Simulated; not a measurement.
# Ge2P (doublet): PBE, r2SCAN, B97M-V, PBE0, B3LYP, wB97M-V, B2PLYP, PBE-QIDH over vertical spin and charge gaps and displaced geometries, cc-pVDZ

Aim: run Ge2P (doublet) with these functionals over vertical spin and charge gaps and displaced geometries, and hold them against the top wave-function level at the same points.

Program: an electronic-structure code, Gaussian basis. Level of theory: cc-pVDZ, all electrons in the functionals, frozen cores in the correlation of double hybrids and RPA. These are calculated values, not measurements.

To be run: PBE, r2SCAN, B97M-V, PBE0, B3LYP, wB97M-V, B2PLYP, PBE-QIDH, at charge 0, doublet; charge 0, quartet; charge 1, singlet; charge 1, triplet; displaced geometry v1; displaced geometry v2 (not every functional at every point).

23 further runs of the same task are left out: 4 for a known fault of the program, 12 that didn't finish, 7 set aside as unsound or not needed. Runs told in other sessions of the task aren't counted.

### 1 What is computed

The geometry is a PBE0/def2-TZVP stationary point (not a proven minimum). No spin-orbit coupling is included. The filled d shell of Ge may be among the frozen orbitals whatever the setting's name suggests.

3 atoms, charge 0, spin multiplicity 2.

Atoms are counted from 1 here; the program's logs count them from 0.

Bond lengths: Ge1–P2 2.173 Å, P2–Ge3 2.173 Å. Angles: Ge1–P2–Ge3 117.9°.

As a file:

```xyz
3
Ge2P
Ge    0.0000   -0.1971    1.8618
P     0.0000    0.9243    0.0000
Ge    0.0000   -0.1971   -1.8618
```

No dispersion term is added; B97M-V, wB97M-V hold VV10 nonlocal correlation. B3LYP takes the VWN-RPA correlation.

The geometry shown and the zero of energy belong to the point charge 0, doublet. The yardstick, UCCSD(T), and other wave-function levels (R restricted, U unrestricted, valence and pair active spaces) come from earlier runs.

### 2 PBE, charge 0, doublet

The input, in.yaml:

```yaml
crystal:
  periodic: [false, false, false]
  atoms:
    - {symbol: Ge, position_ang: [0.000000, -0.197066, 1.861801]}
    - {symbol: P, position_ang: [0.000000, 0.924323, 0.000000]}
    - {symbol: Ge, position_ang: [0.000000, -0.197066, -1.861801]}
basis:
  gaussian: {orbitals: cc-pVDZ}
magnetization: {spin_polarized: true, initial_magnetization: 1}
hamiltonian: {xc: {name: PBE}}
output: {orbitals: {seedname: orbitals}}
```

Command:

```
$ dft run in.yaml --threads 1 --pin off --events-out ev --progress --plain --max-ram 2393MiB
```

Standard output (excerpt; [...] marks lines left out):

```text
Functional definition: PBE
  name "PBE"
  cite "Perdew, Burke & Ernzerhof, Phys. Rev. Lett. 77, 3865 (1996) doi:10.1103/PhysRevLett.77.3865"
  parent pbe
[...]
850 factors; integrals over basis functions are off by at most 8.1e-4 eV
[...]
mean field -122301.51073588 eV, -4494.4976206023 hartree, gradient 1.2e-5 eV, S^2 0.767050; 12 other end points of the search recorded, 0 dependent functions left out
reference -122301.51076503 eV, -4494.4976216736 hartree; 40, 39 occupied and 32, 33 virtual orbitals, 850 factors
Total energy: -122301.51076503 eV, -4494.4976216736 hartree
```

Run time: 17 s. Hardware: 1 thread of Intel Xeon at 2.80GHz, shared host.

From the report: ⟨S²⟩ of the determinant 0.767 (pure doublet: 0.75).

### 3 PBE, charge 1, singlet

Changes to in.yaml since step 2:

```diff
@@ -8,3 +8,3 @@
   gaussian: {orbitals: cc-pVDZ}
-magnetization: {spin_polarized: true, initial_magnetization: 1}
+total_charge: 1
 hamiltonian: {xc: {name: PBE}}
```

The command is unchanged.

Standard output (excerpt; [...] marks lines left out):

```text
Functional definition: PBE
  name "PBE"
  cite "Perdew, Burke & Ernzerhof, Phys. Rev. Lett. 77, 3865 (1996) doi:10.1103/PhysRevLett.77.3865"
  parent pbe
[...]
850 factors; integrals over basis functions are off by at most 8.1e-4 eV
[...]
mean field -122294.86026416 eV, -4494.2532202745 hartree, gradient 8.3e-6 eV, S^2 0.000000; 0 other end points of the search recorded, 0 dependent functions left out
reference -122294.86029568 eV, -4494.2532214328 hartree; 39, 39 occupied and 33, 33 virtual orbitals, 850 factors
Total energy: -122294.86029568 eV, -4494.2532214328 hartree
```

Wall time 3 s (1 thread of Intel Xeon at 2.80GHz, shared host).

From charge 0, doublet: +6.650 eV.

### 4 PBE, displaced geometry v1

The input, in.yaml:

```yaml
crystal:
  periodic: [false, false, false]
  atoms:
    - {symbol: Ge, position_ang: [-0.019278, -0.212020, 1.885920]}
    - {symbol: P, position_ang: [-0.020111, 0.893226, 0.012966]}
    - {symbol: Ge, position_ang: [0.027853, -0.168853, -1.891448]}
basis:
  gaussian: {orbitals: cc-pVDZ}
magnetization: {spin_polarized: true, initial_magnetization: 1}
hamiltonian: {xc: {name: PBE}}
output: {orbitals: {seedname: orbitals}}
```

Same command.

Standard output (excerpt; [...] marks lines left out):

```text
Functional definition: PBE
  name "PBE"
  cite "Perdew, Burke & Ernzerhof, Phys. Rev. Lett. 77, 3865 (1996) doi:10.1103/PhysRevLett.77.3865"
  parent pbe
[...]
850 factors; integrals over basis functions are off by at most 8.0e-4 eV
[...]
mean field -122301.51834399 eV, -4494.4979001952 hartree, gradient 7.6e-6 eV, S^2 0.767242; 6 other end points of the search recorded, 0 dependent functions left out
reference -122301.51837303 eV, -4494.4979012624 hartree; 40, 39 occupied and 32, 33 virtual orbitals, 850 factors
Total energy: -122301.51837303 eV, -4494.4979012624 hartree
```

It took 18 s on 1 thread of Intel Xeon at 2.80GHz, shared host.

From the report: ⟨S²⟩ of the determinant 0.767 (pure doublet: 0.75).

From charge 0, doublet: -0.008 eV.

### 5 PBE, displaced geometry v2

The input, in.yaml:

```yaml
crystal:
  periodic: [false, false, false]
  atoms:
    - {symbol: Ge, position_ang: [0.065346, -0.188626, 1.858357]}
    - {symbol: P, position_ang: [-0.099528, 0.941137, 0.008150]}
    - {symbol: Ge, position_ang: [-0.022907, -0.212676, -1.861832]}
basis:
  gaussian: {orbitals: cc-pVDZ}
magnetization: {spin_polarized: true, initial_magnetization: 1}
hamiltonian: {xc: {name: PBE}}
output: {orbitals: {seedname: orbitals}}
```

Same command.

Standard output (excerpt; [...] marks lines left out):

```text
Functional definition: PBE
  name "PBE"
  cite "Perdew, Burke & Ernzerhof, Phys. Rev. Lett. 77, 3865 (1996) doi:10.1103/PhysRevLett.77.3865"
  parent pbe
[...]
850 factors; integrals over basis functions are off by at most 8.1e-4 eV
[...]
mean field -122301.51727269 eV, -4494.4978608257 hartree, gradient 1.7e-5 eV, S^2 0.767854; 8 other end points of the search recorded, 0 dependent functions left out
reference -122301.51730200 eV, -4494.4978619025 hartree; 40, 39 occupied and 32, 33 virtual orbitals, 850 factors
Total energy: -122301.51730200 eV, -4494.4978619025 hartree
```

It took 15 s on 1 thread of Intel Xeon at 2.80GHz, shared host.

From the report: ⟨S²⟩ of the determinant 0.768 (pure doublet: 0.75).

From charge 0, doublet: -0.007 eV.

### 6 r2SCAN, charge 0, doublet

The input, in.yaml:

```yaml
crystal:
  periodic: [false, false, false]
  atoms:
    - {symbol: Ge, position_ang: [0.000000, -0.197066, 1.861801]}
    - {symbol: P, position_ang: [0.000000, 0.924323, 0.000000]}
    - {symbol: Ge, position_ang: [0.000000, -0.197066, -1.861801]}
basis:
  gaussian: {orbitals: cc-pVDZ}
magnetization: {spin_polarized: true, initial_magnetization: 1}
hamiltonian: {xc: {name: r2SCAN}}
```

Same command.

Standard output (excerpt; [...] marks lines left out):

```text
Functional definition: r2SCAN
  name "r2SCAN"
  cite "Furness, Kaplan, Ning, Perdew & Sun, J. Phys. Chem. Lett. 11, 8208 (2020) doi:10.1021/acs.jpclett.0c02405"
  cite "Furness, Kaplan, Ning, Perdew & Sun, J. Phys. Chem. Lett. 11, 9248 (2020) doi:10.1021/acs.jpclett.0c03077"
  parent r2scan
[...]
850 factors; integrals over basis functions are off by at most 8.1e-4 eV
[...]
mean field -122321.24614628 eV, -4495.2228835572 hartree, gradient 7.5e-6 eV, S^2 0.797775; 9 other end points of the search recorded, 0 dependent functions left out
reference -122321.24615641 eV, -4495.2228839294 hartree; 40, 39 occupied and 32, 33 virtual orbitals, 850 factors
Total energy: -122321.24615641 eV, -4495.2228839294 hartree
```

It took 36 s on 1 thread of Intel Xeon at 2.80GHz, shared host.

From the report: ⟨S²⟩ of the determinant 0.798 (pure doublet: 0.75).

### 7 r2SCAN, charge 1, singlet

Changes to in.yaml since step 6:

```diff
@@ -8,3 +8,4 @@
   gaussian: {orbitals: cc-pVDZ}
-magnetization: {spin_polarized: true, initial_magnetization: 1}
+total_charge: 1
 hamiltonian: {xc: {name: r2SCAN}}
+output: {forces: true}
```

The command is unchanged.

Standard output (excerpt; [...] marks lines left out):

```text
Functional definition: r2SCAN
  name "r2SCAN"
  cite "Furness, Kaplan, Ning, Perdew & Sun, J. Phys. Chem. Lett. 11, 8208 (2020) doi:10.1021/acs.jpclett.0c02405"
  cite "Furness, Kaplan, Ning, Perdew & Sun, J. Phys. Chem. Lett. 11, 9248 (2020) doi:10.1021/acs.jpclett.0c03077"
  parent r2scan
[...]
850 factors; integrals over basis functions are off by at most 8.1e-4 eV
[...]
reference -122314.33996556 eV, -4494.9690860969 hartree; 39, 39 occupied and 33, 33 virtual orbitals, 850 factors
Total energy: -122314.33996556 eV, -4494.9690860969 hartree
Atom 0 at     0.000000    -0.197066     1.861801 Å, force    -0.000000    -0.230207     0.142923 eV/Å
Atom 1 at     0.000000     0.924323     0.000000 Å, force     0.000000     0.460415     0.000000 eV/Å
Atom 2 at     0.000000    -0.197066    -1.861801 Å, force     0.000000    -0.230208    -0.142923 eV/Å
Dipole moment:     0.000000    -0.244365     0.000000 e Å
```

Run time: 6.5 s. Hardware: 1 thread of Intel Xeon at 2.80GHz, shared host.

From charge 0, doublet: +6.906 eV.

### 8 r2SCAN, displaced geometry v1

The input, in.yaml:

```yaml
crystal:
  periodic: [false, false, false]
  atoms:
    - {symbol: Ge, position_ang: [-0.019278, -0.212020, 1.885920]}
    - {symbol: P, position_ang: [-0.020111, 0.893226, 0.012966]}
    - {symbol: Ge, position_ang: [0.027853, -0.168853, -1.891448]}
basis:
  gaussian: {orbitals: cc-pVDZ}
magnetization: {spin_polarized: true, initial_magnetization: 1}
hamiltonian: {xc: {name: r2SCAN}}
output: {forces: true}
```

The command is unchanged.

Standard output:

```text
Functional definition: r2SCAN
  name "r2SCAN"
  cite "Furness, Kaplan, Ning, Perdew & Sun, J. Phys. Chem. Lett. 11, 8208 (2020) doi:10.1021/acs.jpclett.0c02405"
  cite "Furness, Kaplan, Ning, Perdew & Sun, J. Phys. Chem. Lett. 11, 9248 (2020) doi:10.1021/acs.jpclett.0c03077"
  parent r2scan
  parameter k0 = 0.174
  parameter k1 = 0.065
  parameter a1 = 4.9479
  exchange = r2scan_x(k0 = k0, k1 = k1, a1 = a1)
  correlation = r2scan_c
850 factors; integrals over basis functions are off by at most 8.0e-4 eV
mean field evaluation 1: about -122319.5376 eV, gradient 1.5e1 eV
mean field evaluation 2: about -122308.3269 eV, gradient 3.8e1 eV
mean field evaluation 4: about -122321.1975 eV, gradient 2.3e0 eV
mean field evaluation 8: about -122321.2491 eV, gradient 1.2e-1 eV
mean field evaluation 16: about -122321.2496 eV, gradient 1.7e-4 eV
mean field evaluation 32: about -122320.6001 eV, gradient 3.9e-2 eV
mean field evaluation 64: about -122321.2379 eV, gradient 4.4e-1 eV
mean field -122321.24955754 eV, -4495.2230089187 hartree, gradient 1.6e-5 eV, S^2 0.798452; 7 other end points of the search recorded, 0 dependent functions left out
the calculation of the forces begins
reference -122321.24956771 eV, -4495.2230092923 hartree; 40, 39 occupied and 32, 33 virtual orbitals, 850 factors
Total energy: -122321.24956771 eV, -4495.2230092923 hartree
Atom 0 at    -0.019278    -0.212020     1.885920 Å, force    -0.000284    -0.055107     0.118942 eV/Å
Atom 1 at    -0.020111     0.893226     0.012966 Å, force    -0.000855     0.072818    -0.060586 eV/Å
Atom 2 at     0.027853    -0.168853    -1.891448 Å, force     0.001138    -0.017711    -0.058355 eV/Å
Dipole moment:     0.003963    -0.175005    -0.004319 e Å
```

Wall time 35 s (1 thread of Intel Xeon at 2.80GHz, shared host).

From the report: ⟨S²⟩ of the determinant 0.798 (pure doublet: 0.75).

From charge 0, doublet: -0.003 eV.

### 9 r2SCAN, displaced geometry v2

The input, in.yaml:

```yaml
crystal:
  periodic: [false, false, false]
  atoms:
    - {symbol: Ge, position_ang: [0.065346, -0.188626, 1.858357]}
    - {symbol: P, position_ang: [-0.099528, 0.941137, 0.008150]}
    - {symbol: Ge, position_ang: [-0.022907, -0.212676, -1.861832]}
basis:
  gaussian: {orbitals: cc-pVDZ}
magnetization: {spin_polarized: true, initial_magnetization: 1}
hamiltonian: {xc: {name: r2SCAN}}
```

Same command.

Standard output (excerpt; [...] marks lines left out):

```text
Functional definition: r2SCAN
  name "r2SCAN"
  cite "Furness, Kaplan, Ning, Perdew & Sun, J. Phys. Chem. Lett. 11, 8208 (2020) doi:10.1021/acs.jpclett.0c02405"
  cite "Furness, Kaplan, Ning, Perdew & Sun, J. Phys. Chem. Lett. 11, 9248 (2020) doi:10.1021/acs.jpclett.0c03077"
  parent r2scan
[...]
850 factors; integrals over basis functions are off by at most 8.1e-4 eV
[...]
mean field -122321.24511873 eV, -4495.2228457955 hartree, gradient 3.1e-6 eV, S^2 0.800001; 7 other end points of the search recorded, 0 dependent functions left out
reference -122321.24512886 eV, -4495.2228461678 hartree; 40, 39 occupied and 32, 33 virtual orbitals, 850 factors
Total energy: -122321.24512886 eV, -4495.2228461678 hartree
```

Run time: 31 s. Hardware: 1 thread of Intel Xeon at 2.80GHz, shared host.

From the report: ⟨S²⟩ of the determinant 0.800 (pure doublet: 0.75).

From charge 0, doublet: +0.001 eV.

### 10 B97M-V, charge 0, doublet

The input, in.yaml:

```yaml
crystal:
  periodic: [false, false, false]
  atoms:
    - {symbol: Ge, position_ang: [0.000000, -0.197066, 1.861801]}
    - {symbol: P, position_ang: [0.000000, 0.924323, 0.000000]}
    - {symbol: Ge, position_ang: [0.000000, -0.197066, -1.861801]}
basis:
  gaussian: {orbitals: cc-pVDZ}
magnetization: {spin_polarized: true, initial_magnetization: 1}
hamiltonian: {xc: {name: B97M-V}}
```

Same command.

Standard output (excerpt; [...] marks lines left out):

```text
Functional definition: B97M-V
  name "B97M-V"
  cite "Mardirossian & Head-Gordon, J. Chem. Phys. 142, 074111 (2015) doi:10.1063/1.4907719"
  cite "Becke, J. Chem. Phys. 107, 8554 (1997) doi:10.1063/1.475007"
  cite "Vydrov & Van Voorhis, J. Chem. Phys. 133, 244103 (2010) doi:10.1063/1.3521275"
  # Of w^i u^j: cxij and so on, Table III.
[...]
  gx(w, u) = cx00 + cx01*u + cx02*u^2 + (cx10 + cx11*u)*w
[...]
      + integral(e_c_pw_mod_opposite_spin*gos(b97_w_opposite, b97_u_opposite)) + vv10(b, c)
850 factors; integrals over basis functions are off by at most 8.1e-4 eV
[...]
mean field -122298.76328916 eV, -4494.3966537974 hartree, gradient 2.0e-6 eV, S^2 0.778745; 9 other end points of the search recorded, 0 dependent functions left out
reference -122298.76333147 eV, -4494.3966553524 hartree; 40, 39 occupied and 32, 33 virtual orbitals, 850 factors
Total energy: -122298.76333147 eV, -4494.3966553524 hartree
```

Run time: 56 s. Hardware: 1 thread of Intel Xeon at 2.80GHz, shared host; peak memory 0.26 GiB.

From the report: ⟨S²⟩ of the determinant 0.779 (pure doublet: 0.75).

### 11 B97M-V, displaced geometry v2

The input, in.yaml:

```yaml
crystal:
  periodic: [false, false, false]
  atoms:
    - {symbol: Ge, position_ang: [0.065346, -0.188626, 1.858357]}
    - {symbol: P, position_ang: [-0.099528, 0.941137, 0.008150]}
    - {symbol: Ge, position_ang: [-0.022907, -0.212676, -1.861832]}
basis:
  gaussian: {orbitals: cc-pVDZ}
magnetization: {spin_polarized: true, initial_magnetization: 1}
hamiltonian: {xc: {name: B97M-V}}
```

Same command.

Standard output (excerpt; [...] marks lines left out):

```text
Functional definition: B97M-V
  name "B97M-V"
  cite "Mardirossian & Head-Gordon, J. Chem. Phys. 142, 074111 (2015) doi:10.1063/1.4907719"
  cite "Becke, J. Chem. Phys. 107, 8554 (1997) doi:10.1063/1.475007"
  cite "Vydrov & Van Voorhis, J. Chem. Phys. 133, 244103 (2010) doi:10.1063/1.3521275"
  # Of w^i u^j: cxij and so on, Table III.
[...]
  gx(w, u) = cx00 + cx01*u + cx02*u^2 + (cx10 + cx11*u)*w
[...]
      + integral(e_c_pw_mod_opposite_spin*gos(b97_w_opposite, b97_u_opposite)) + vv10(b, c)
850 factors; integrals over basis functions are off by at most 8.1e-4 eV
[...]
mean field -122298.76224075 eV, -4494.3966152692 hartree, gradient 1.2e-5 eV, S^2 0.779993; 9 other end points of the search recorded, 0 dependent functions left out
reference -122298.76228306 eV, -4494.3966168242 hartree; 40, 39 occupied and 32, 33 virtual orbitals, 850 factors
Total energy: -122298.76228306 eV, -4494.3966168242 hartree
```

Wall time 72 s (1 thread of Intel Xeon at 2.80GHz, shared host); peak memory 0.27 GiB.

From the report: ⟨S²⟩ of the determinant 0.780 (pure doublet: 0.75).

From charge 0, doublet: +0.001 eV.

### 12 PBE0, charge 0, doublet

The input, in.yaml:

```yaml
crystal:
  periodic: [false, false, false]
  atoms:
    - {symbol: Ge, position_ang: [0.000000, -0.197066, 1.861801]}
    - {symbol: P, position_ang: [0.000000, 0.924323, 0.000000]}
    - {symbol: Ge, position_ang: [0.000000, -0.197066, -1.861801]}
basis:
  gaussian: {orbitals: cc-pVDZ}
magnetization: {spin_polarized: true, initial_magnetization: 1}
hamiltonian: {xc: {name: PBE0}}
output: {orbitals: {seedname: orbitals}}
```

Same command.

Standard output (excerpt; [...] marks lines left out):

```text
Functional definition: PBE0
  name "PBE0"
  cite "Adamo & Barone, J. Chem. Phys. 110, 6158 (1999) doi:10.1063/1.478522"
  cite "Perdew, Burke & Ernzerhof, Phys. Rev. Lett. 77, 3865 (1996) doi:10.1103/PhysRevLett.77.3865"
  parent pbe
[...]
850 factors; integrals over basis functions are off by at most 8.1e-4 eV
[...]
mean field -122304.82377776 eV, -4494.6193726457 hartree, gradient 4.0e-6 eV, S^2 0.801713; 2 other end points of the search recorded, 0 dependent functions left out
reference -122304.82379985 eV, -4494.6193734575 hartree; 40, 39 occupied and 32, 33 virtual orbitals, 850 factors
Total energy: -122304.82379985 eV, -4494.6193734575 hartree
```

It took 9 s on 1 thread of Intel Xeon at 2.80GHz, shared host.

From the report: ⟨S²⟩ of the determinant 0.802 (pure doublet: 0.75).

### 13 PBE0, charge 1, singlet

Changes to in.yaml since step 12:

```diff
@@ -8,4 +8,4 @@
   gaussian: {orbitals: cc-pVDZ}
-magnetization: {spin_polarized: true, initial_magnetization: 1}
+total_charge: 1
 hamiltonian: {xc: {name: PBE0}}
-output: {orbitals: {seedname: orbitals}}
+output: {forces: true, orbitals: {seedname: orbitals}}
```

The command is unchanged.

Standard output (excerpt; [...] marks lines left out):

```text
Functional definition: PBE0
  name "PBE0"
  cite "Adamo & Barone, J. Chem. Phys. 110, 6158 (1999) doi:10.1063/1.478522"
  cite "Perdew, Burke & Ernzerhof, Phys. Rev. Lett. 77, 3865 (1996) doi:10.1103/PhysRevLett.77.3865"
  parent pbe
[...]
850 factors; integrals over basis functions are off by at most 8.1e-4 eV
[...]
reference -122298.07263833 eV, -4494.3712728477 hartree; 39, 39 occupied and 33, 33 virtual orbitals, 850 factors
Total energy: -122298.07263833 eV, -4494.3712728477 hartree
Atom 0 at     0.000000    -0.197066     1.861801 Å, force     0.000000    -0.237556     0.109191 eV/Å
Atom 1 at     0.000000     0.924323     0.000000 Å, force    -0.000000     0.475113     0.000000 eV/Å
Atom 2 at     0.000000    -0.197066    -1.861801 Å, force     0.000000    -0.237557    -0.109191 eV/Å
Dipole moment:     0.000000    -0.277712     0.000000 e Å
```

Run time: 6 s. Hardware: 1 thread of Intel Xeon at 2.80GHz, shared host.

From charge 0, doublet: +6.751 eV.

### 14 PBE0, displaced geometry v1

The input, in.yaml:

```yaml
crystal:
  periodic: [false, false, false]
  atoms:
    - {symbol: Ge, position_ang: [-0.019278, -0.212020, 1.885920]}
    - {symbol: P, position_ang: [-0.020111, 0.893226, 0.012966]}
    - {symbol: Ge, position_ang: [0.027853, -0.168853, -1.891448]}
basis:
  gaussian: {orbitals: cc-pVDZ}
magnetization: {spin_polarized: true, initial_magnetization: 1}
hamiltonian: {xc: {name: PBE0}}
output: {forces: true, orbitals: {seedname: orbitals}}
```

Launched as before.

Standard output:

```text
Functional definition: PBE0
  name "PBE0"
  cite "Adamo & Barone, J. Chem. Phys. 110, 6158 (1999) doi:10.1063/1.478522"
  cite "Perdew, Burke & Ernzerhof, Phys. Rev. Lett. 77, 3865 (1996) doi:10.1103/PhysRevLett.77.3865"
  parent pbe
  parameter a = 0.25
  parameter kappa = 0.804
  parameter beta = 0.06672455060314922
  exchange = (1 - a)*pbe_x(kappa = kappa, mu = beta*pi^2/3) + a*exact_x
  correlation = pbe_c(beta = beta)
850 factors; integrals over basis functions are off by at most 8.0e-4 eV
mean field evaluation 1: about -122303.2607 eV, gradient 1.4e1 eV
mean field evaluation 2: about -122298.2764 eV, gradient 2.8e1 eV
mean field evaluation 4: about -122304.7992 eV, gradient 9.9e-1 eV
mean field evaluation 8: about -122304.8248 eV, gradient 9.9e-2 eV
mean field evaluation 16: about -122304.8253 eV, gradient 9.2e-5 eV
mean field evaluation 32: about -122304.8253 eV, gradient 1.2e-5 eV
mean field -122304.82527176 eV, -4494.6194275492 hartree, gradient 1.2e-5 eV, S^2 0.802670; 2 other end points of the search recorded, 0 dependent functions left out
the calculation of the forces begins
reference -122304.82529377 eV, -4494.6194283579 hartree; 40, 39 occupied and 32, 33 virtual orbitals, 850 factors
Total energy: -122304.82529377 eV, -4494.6194283579 hartree
Atom 0 at    -0.019278    -0.212020     1.885920 Å, force     0.000256    -0.070978     0.104409 eV/Å
Atom 1 at    -0.020111     0.893226     0.012966 Å, force    -0.001747     0.108666    -0.053345 eV/Å
Atom 2 at     0.027853    -0.168853    -1.891448 Å, force     0.001492    -0.037688    -0.051064 eV/Å
Dipole moment:     0.004448    -0.196837    -0.004149 e Å
```

Wall time 11 s (1 thread of Intel Xeon at 2.80GHz, shared host).

From the report: ⟨S²⟩ of the determinant 0.803 (pure doublet: 0.75).

From charge 0, doublet: -0.001 eV.

[end of part 1 of 3]
